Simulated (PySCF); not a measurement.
# Ruthenium: the same states on changed settings

The task here is to estimate one member of a computed series from the others.

Program: PySCF 2.14.0. Level of theory: unrestricted determinants in a Gaussian basis, no spin-orbit coupling in the energies. These are calculated values, not measurements, unless marked.

## The atom as given

```
Element                                   : ruthenium (Z = 44)
Basis                                     : cc-pVTZ-PP with ECP28MDF
Hamiltonian                               : scalar relativity through the core potential
State 1                                   : Ru⁺: [Kr] 4d7, high-spin 4F determinant
State 2                                   : Ru²⁺: [Kr] 4d6, high-spin 5D determinant
Methods                                   : UHF, r2SCAN, M06-L, MP2
Core shells frozen in the correlated runs : valence: 4s2 4p6 (for Ru⁺)
```

The outer shells:

Ru+ [Kr] 4d7
```
[Kr] core
4d [↑↓][↑↓][↑ ][↑ ][↑ ]
```

Ru2+ [Kr] 4d6
```
[Kr] core
4d [↑↓][↑ ][↑ ][↑ ][↑ ]
```

The sound run (cc-pVTZ-PP with ECP28, scalar relativity through the core potential, symmetry-adapted start, fine grid, valence correlation) gave:

```
species         method  energy (hartree)
    Ru⁺            UHF         -93.58444
    Ru⁺         r2SCAN         -94.23838
    Ru⁺          M06-L         -94.27721
    Ru⁺  MP2 (valence)         -93.74113
   Ru²⁺            UHF         -93.03762
   Ru²⁺         r2SCAN         -93.63031
   Ru²⁺          M06-L         -93.66308
   Ru²⁺  MP2 (valence)         -93.14334
```

The runs were made by one driver on top of PySCF. The scripts below sum up each run's settings (the driver also hands on starting orbitals that pick excited configurations, and frozen orbitals as a list rather than a count), and the logs come from the driver's own runs.

Set-up of the first run:

The driver's launch:

```
> OMP_NUM_THREADS=1 python atomrun2.py TASK.json OUT
```

input.py reads:

```python
from pyscf import gto, scf, dft, mp, cc
import basis_set_exchange as bse
txt = bse.get_basis("cc-pVTZ-PP", elements=["Ru"], fmt="nwchem", header=False)
cut = txt.index("\nECP")
mol = gto.M(atom="Ru 0 0 0", charge=1, spin=3, symmetry="D2h",
            basis=gto.basis.parse(txt[:cut]),
            ecp={"Ru": gto.basis.parse_ecp(txt[cut:])})
mf = scf.UHF(mol)
mf.irrep_nelec = {'Ag': (3, 2), 'B1g': (1, 1), 'B2g': (1, 0), 'B3g': (1, 0), 'B1u': (1, 1), 'B2u': (1, 1), 'B3u': (1, 1)}
mf.init_guess = "atom"
mf.max_cycle = 50
mf.kernel()
```

Among the steps run: Changed run, Ru⁺, method by method; Changed run, Ru²⁺: the ladder of methods.

One table of the session follows, with a row left open; its other results are not shown here.

Ionisation energy of Ru⁺:

```
 method  sound run (eV)
    UHF          14.880
 r2SCAN               ?
  M06-L          16.711
    MP2          16.267
SCS-MP2          16.427
```

Q: Estimate the row for r2SCAN from the others.

**Answer.** sound run (eV): 16.546. In the column «sound run (eV)» it lies between SCS-MP2 (16.427) and M06-L (16.711).

Run times: 16 of the runs behind this (PySCF) took 0.09 to 3.6 s of wall time each (median 1.2 s), on one thread of Arm Neoverse V2. The hosts were shared with other jobs. Work shared with other runs, such as the integrals, isn't counted.
